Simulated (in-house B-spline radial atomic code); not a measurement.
# Lr⁶²⁺: excited configurations

Aim: the energies of several excited configurations of Lr⁶²⁺ above a reference configuration, each from its own self-consistent run.

Program: in-house B-spline radial atomic code version 1. Level of theory: Dirac-Hartree-Fock, average of configuration, Fermi nucleus, basis-set limit. These are calculated values, not measurements, unless marked.

### 1 The atom as given

| Quantity | Value |
| --- | --- |
| element | lawrencium (Z = 103) |
| charge | +62 |
| electrons | 41 |
| configuration | [Kr] 4d5 |
| Hamiltonian | Dirac-Coulomb |
| nucleus | Fermi, rms radius 5.947 fm |

Outer shells as boxes (Hund's rule):

[Kr] 4d5
```
[Kr] core
4d [↑ ][↑ ][↑ ][↑ ][↑ ]
```

The boxes draw the filling by Hund's rule, which heavy ions in jj coupling don't follow; these runs average over all states of the configuration.

Settings of the run:

```ini
Z = 103
electrons = 41.0
configuration = [Kr] 4d5
hamiltonian = dirac
method = hf
spin_polarised = False
nucleus = fermi
rms_radius = 5.946506266393366
mass_number = 266
atomic_mass = 266.119874
speed_of_light = 137.035999084
```

The reference is known from an earlier run: -34572.351713 hartree in all. Up to eight levels, counted from the top:

| orbital | occupation | energy (eV) | <r> (bohr) |
| --- | --- | --- | --- |
| 3p3/2 | 4 | -9414.81 | 0.1336 |
| 3d3/2 | 4 | -8757.10 | 0.1145 |
| 3d5/2 | 6 | -8442.14 | 0.1202 |
| 4s1/2 | 2 | -5337.25 | 0.2478 |
| 4p1/2 | 2 | -5128.63 | 0.2427 |
| 4p3/2 | 4 | -4571.72 | 0.2721 |
| 4d3/2 | 2 | -4278.08 | 0.2592 |
| 4d5/2 | 3 | -4172.88 | 0.2670 |

### 2 Run with [Ar] 3d9 4s2 4p6 4d5 5p1

Changes to the settings of step 1:

```diff
@@ -2,3 +2,3 @@
 electrons = 41.0
-configuration = [Kr] 4d5
+configuration = [Ar] 3d9 4s2 4p6 4d5 5p1
 hamiltonian = dirac
```

Results of the run (chosen fields of its result record, rounded):

```text
{
  "status": "converged",
  "iterations": 8,
  "energy [hartree]": {"total": -34360.4455697, "kinetic": 46190.6707156, "nuclear": -86201.3868396, "coulomb": 6059.96631175, "exact_exchange": -409.695757469},
  "breit [hartree]": {"gaunt": 61.24233, "retardation": -6.200461, "frequency_dependence": -1.748734},
  "qed [hartree]": {"self_energy": 56.58443, "uehling": -17.09284, "wichmann_kroll": 1.019312},
  "recoil [hartree]": 0.03997278,
  "total_with_corrections [hartree]": -34266.6015569,
  "orbitals [hartree, bohr; first row names the columns]": [
    ["name", "occ", "eps", "<r>"],
    ["1s1/2", 2.0, -5805.6661, 0.011432],
    ["2s1/2", 2.0, -1253.6792, 0.046984],
    ["2p1/2", 2.0, -1217.9159, 0.037353],
    ["2p3/2", 4.0, -966.33896, 0.049117],
    ["3s1/2", 2.0, -427.73348, 0.12165],
    ["3p1/2", 2.0, -411.73653, 0.11334],
    ["3p3/2", 4.0, -349.57194, 0.13308],
    ["3d3/2", 3.6, -326.08836, 0.11393],
    ["3d5/2", 5.4, -314.39863, 0.11953],
    ["4s1/2", 2.0, -198.02898, 0.24645],
    ["4p1/2", 2.0, -190.4378, 0.24118],
    ["4p3/2", 4.0, -169.66659, 0.27036],
    ["4d3/2", 2.0, -158.99732, 0.2572],
    ["4d5/2", 3.0, -155.05606, 0.26495],
    ["5p1/2", 0.33333, -108.54119, 0.42315],
    ["5p3/2", 0.66667, -99.682791, 0.46235]
  ],
  "sum_r [bohr^k]": {"-1": 837.2954, "1": 6.2611, "2": 1.533657},
  "energy_minus_base [hartree]": 211.906143,
  "energy_minus_base_with_corrections [hartree]": 211.600823
}
```

Run time: 0.42 s. Hardware: 1 thread, shared host.

energy_minus_base is the energy less that of the reference run.

### 3 Run with [Ar] 3d10 4s2 4p5 4d5 8f1

Changes to the settings of step 2:

```diff
@@ -2,3 +2,3 @@
 electrons = 41.0
-configuration = [Ar] 3d9 4s2 4p6 4d5 5p1
+configuration = [Ar] 3d10 4s2 4p5 4d5 8f1
 hamiltonian = dirac
```

Result record:

```text
{
  "status": "converged",
  "iterations": 8,
  "energy [hartree]": {"total": -34430.2786615, "kinetic": 46215.5493539, "nuclear": -86326.2422446, "coulomb": 6095.5134244, "exact_exchange": -415.099195195},
  "breit [hartree]": {"gaunt": 61.29393, "retardation": -6.194652, "frequency_dependence": -1.728372},
  "qed [hartree]": {"self_energy": 56.49681, "uehling": -17.07586, "wichmann_kroll": 1.018115},
  "recoil [hartree]": 0.0399593,
  "total_with_corrections [hartree]": -34336.4287239,
  "orbitals [hartree, bohr; first row names the columns]": [
    ["name", "occ", "eps", "<r>"],
    ["1s1/2", 2.0, -5804.084, 0.011431],
    ["2s1/2", 2.0, -1251.5872, 0.046991],
    ["2p1/2", 2.0, -1215.8562, 0.03736],
    ["2p3/2", 4.0, -964.26666, 0.049139],
    ["3s1/2", 2.0, -426.83882, 0.1219],
    ["3p1/2", 2.0, -410.74234, 0.1137],
    ["3p3/2", 4.0, -348.90638, 0.13359],
    ["3d3/2", 4.0, -324.86909, 0.1144],
    ["3d5/2", 6.0, -313.26547, 0.12004],
    ["4s1/2", 2.0, -198.22698, 0.24716],
    ["4p1/2", 1.6667, -190.806, 0.24189],
    ["4p3/2", 3.3333, -170.21327, 0.27099],
    ["4d3/2", 2.0, -159.40609, 0.25812],
    ["4d5/2", 3.0, -155.50752, 0.26581],
    ["8f5/2", 0.42857, -32.784637, 1.3454],
    ["8f7/2", 0.57143, -32.653534, 1.3514]
  ],
  "sum_r [bohr^k]": {"-1": 838.5073, "1": 7.034783, "2": 3.303622},
  "energy_minus_base [hartree]": 142.073051,
  "energy_minus_base_with_corrections [hartree]": 141.773656
}
```

Run time: 0.55 s. Hardware: 1 thread, shared host.

### 4 Configuration [Kr] 4d4 8s1

Changes to the settings of step 3:

```diff
@@ -2,3 +2,3 @@
 electrons = 41.0
-configuration = [Ar] 3d10 4s2 4p5 4d5 8f1
+configuration = [Kr] 4d4 8s1
 hamiltonian = dirac
```

Result record:

```text
{
  "status": "converged",
  "iterations": 8,
  "energy [hartree]": {"total": -34455.5055479, "kinetic": 46275.3431094, "nuclear": -86413.8649634, "coulomb": 6100.86503519, "exact_exchange": -417.848729049},
  "breit [hartree]": {"gaunt": 61.48098, "retardation": -6.217311, "frequency_dependence": -1.742465},
  "qed [hartree]": {"self_energy": 56.56943, "uehling": -17.09137, "wichmann_kroll": 1.019132},
  "recoil [hartree]": 0.03997487,
  "total_with_corrections [hartree]": -34361.4471804,
  "orbitals [hartree, bohr; first row names the columns]": [
    ["name", "occ", "eps", "<r>"],
    ["1s1/2", 2.0, -5803.5148, 0.011431],
    ["2s1/2", 2.0, -1251.4759, 0.046994],
    ["2p1/2", 2.0, -1215.6838, 0.037362],
    ["2p3/2", 4.0, -964.17306, 0.049139],
    ["3s1/2", 2.0, -426.83324, 0.12189],
    ["3p1/2", 2.0, -410.75196, 0.1136],
    ["3p3/2", 4.0, -348.90678, 0.13343],
    ["3d3/2", 4.0, -324.82518, 0.1144],
    ["3d5/2", 6.0, -313.22022, 0.12004],
    ["4s1/2", 2.0, -198.38478, 0.24715],
    ["4p1/2", 2.0, -190.69979, 0.24198],
    ["4p3/2", 4.0, -170.08472, 0.27116],
    ["4d3/2", 1.6, -159.4702, 0.25806],
    ["4d5/2", 2.4, -155.56832, 0.26579],
    ["8s1/2", 1.0, -38.004195, 1.2444]
  ],
  "sum_r [bohr^k]": {"-1": 839.3583, "1": 6.928739, "2": 2.977323},
  "energy_minus_base [hartree]": 116.846165,
  "energy_minus_base_with_corrections [hartree]": 116.7552
}
```

Run time: 0.4 s. Hardware: 1 thread, shared host.

### 5 Configuration [Kr] 4d4 5d1

Changes to the settings of step 4:

```diff
@@ -2,3 +2,3 @@
 electrons = 41.0
-configuration = [Kr] 4d4 8s1
+configuration = [Kr] 4d4 5d1
 hamiltonian = dirac
```

Result record:

```text
{
  "status": "converged",
  "iterations": 8,
  "energy [hartree]": {"total": -34510.6390456, "kinetic": 46325.5344813, "nuclear": -86579.1236385, "coulomb": 6161.36577798, "exact_exchange": -418.415666306},
  "breit [hartree]": {"gaunt": 61.52953, "retardation": -6.227974, "frequency_dependence": -1.7428},
  "qed [hartree]": {"self_energy": 56.54305, "uehling": -17.08243, "wichmann_kroll": 1.018637},
  "recoil [hartree]": 0.0399764,
  "total_with_corrections [hartree]": -34416.5610614,
  "orbitals [hartree, bohr; first row names the columns]": [
    ["name", "occ", "eps", "<r>"],
    ["1s1/2", 2.0, -5801.8161, 0.011431],
    ["2s1/2", 2.0, -1249.7759, 0.046996],
    ["2p1/2", 2.0, -1213.9817, 0.037363],
    ["2p3/2", 4.0, -962.48554, 0.049143],
    ["3s1/2", 2.0, -425.29495, 0.12192],
    ["3p1/2", 2.0, -409.20327, 0.11363],
    ["3p3/2", 4.0, -347.39923, 0.13348],
    ["3d3/2", 4.0, -323.2814, 0.11444],
    ["3d5/2", 6.0, -311.68828, 0.12008],
    ["4s1/2", 2.0, -197.07123, 0.24735],
    ["4p1/2", 2.0, -189.38708, 0.24219],
    ["4p3/2", 4.0, -168.81481, 0.27148],
    ["4d3/2", 1.6, -158.19213, 0.25825],
    ["4d5/2", 2.4, -154.30206, 0.266],
    ["5d3/2", 0.4, -94.177676, 0.45834],
    ["5d5/2", 0.6, -92.452289, 0.4678]
  ],
  "sum_r [bohr^k]": {"-1": 840.9626, "1": 6.152062, "2": 1.497192},
  "energy_minus_base [hartree]": 61.7126673,
  "energy_minus_base_with_corrections [hartree]": 61.6413187
}
```

Wall time 0.43 s (1 thread, shared host).

### 6 Configuration [Ar] 3d10 4s2 4p5 4d5 7p1

Changes to the settings of step 5:

```diff
@@ -2,3 +2,3 @@
 electrons = 41.0
-configuration = [Kr] 4d4 5d1
+configuration = [Ar] 3d10 4s2 4p5 4d5 7p1
 hamiltonian = dirac
```

Result record:

```text
{
  "status": "converged",
  "iterations": 8,
  "energy [hartree]": {"total": -34445.757246, "kinetic": 46235.5531877, "nuclear": -86374.8738646, "coulomb": 6108.76882685, "exact_exchange": -415.205396027},
  "breit [hartree]": {"gaunt": 61.33409, "retardation": -6.200625, "frequency_dependence": -1.730559},
  "qed [hartree]": {"self_energy": 56.50363, "uehling": -17.07674, "wichmann_kroll": 1.018186},
  "recoil [hartree]": 0.03996866,
  "total_with_corrections [hartree]": -34351.8692909,
  "orbitals [hartree, bohr; first row names the columns]": [
    ["name", "occ", "eps", "<r>"],
    ["1s1/2", 2.0, -5803.6376, 0.011431],
    ["2s1/2", 2.0, -1251.2143, 0.046992],
    ["2p1/2", 2.0, -1215.4705, 0.037361],
    ["2p3/2", 4.0, -963.89933, 0.04914],
    ["3s1/2", 2.0, -426.52021, 0.1219],
    ["3p1/2", 2.0, -410.42179, 0.1137],
    ["3p3/2", 4.0, -348.5917, 0.13359],
    ["3d3/2", 4.0, -324.54573, 0.1144],
    ["3d5/2", 6.0, -312.94454, 0.12005],
    ["4s1/2", 2.0, -197.93352, 0.24717],
    ["4p1/2", 1.6667, -190.51282, 0.2419],
    ["4p3/2", 3.3333, -169.92365, 0.27101],
    ["4d3/2", 2.0, -159.11066, 0.25815],
    ["4d5/2", 3.0, -155.21338, 0.26585],
    ["7p1/2", 0.33333, -50.061388, 0.93013],
    ["7p3/2", 0.66667, -47.252082, 0.98633]
  ],
  "sum_r [bohr^k]": {"-1": 838.9795, "1": 6.653921, "2": 2.30056},
  "energy_minus_base [hartree]": 126.594467,
  "energy_minus_base_with_corrections [hartree]": 126.333089
}
```

Run time: 0.56 s. Hardware: 1 thread, shared host.

### 7 All configurations in order

| net move | configuration | energy above the reference (eV) | with Breit, QED, recoil (eV) | largest <r> (bohr) |
| --- | --- | --- | --- | --- |
| 4d → 5d | [Kr] 4d4 5d1 | 1679.29 | 1677.35 | 0.468 |
| 4d → 8s | [Kr] 4d4 8s1 | 3179.55 | 3177.07 | 1.24 |
| 4p → 7p | [Ar] 3d10 4s2 4p5 4d5 7p1 | 3444.81 | 3437.70 | 0.986 |
| 4p → 8f | [Ar] 3d10 4s2 4p5 4d5 8f1 | 3866.00 | 3857.86 | 1.35 |
| 3d → 5p | [Ar] 3d9 4s2 4p6 4d5 5p1 | 5766.26 | 5757.95 | 0.462 |

Quantum defects of the promoted electron, δ = n − ζ/√(−2ε) with ζ = 63 and ε its orbital energy in hartree:

| promotion | δ |
| --- | --- |
| 4d → 5d | 0.384 |
| 4d → 8s | 0.774 |
| 4p → 7p | 0.583 |
| 4p → 8f | 0.211 |
| 3d → 5p | 0.603 |

**Reading.** At the bottom stands 4d → 5d (1679.29 eV), at the top 3d → 5p (5766.26 eV). 1 of them lies more than 2 % above the ionisation threshold that Koopmans' theorem gives (4172.88 eV), where such states can decay by emitting an electron. Of those tabulated, the defect is largest for 8s (0.77) and least for 8f (0.21); at this charge much of the defect is relativistic. Two partly filled shells share a symmetry and can mix in the average, which may lower the energy, for: 4d → 5d; 4p → 7p; 3d → 5p. These are averages over configurations, without correlation, not spectroscopic levels.
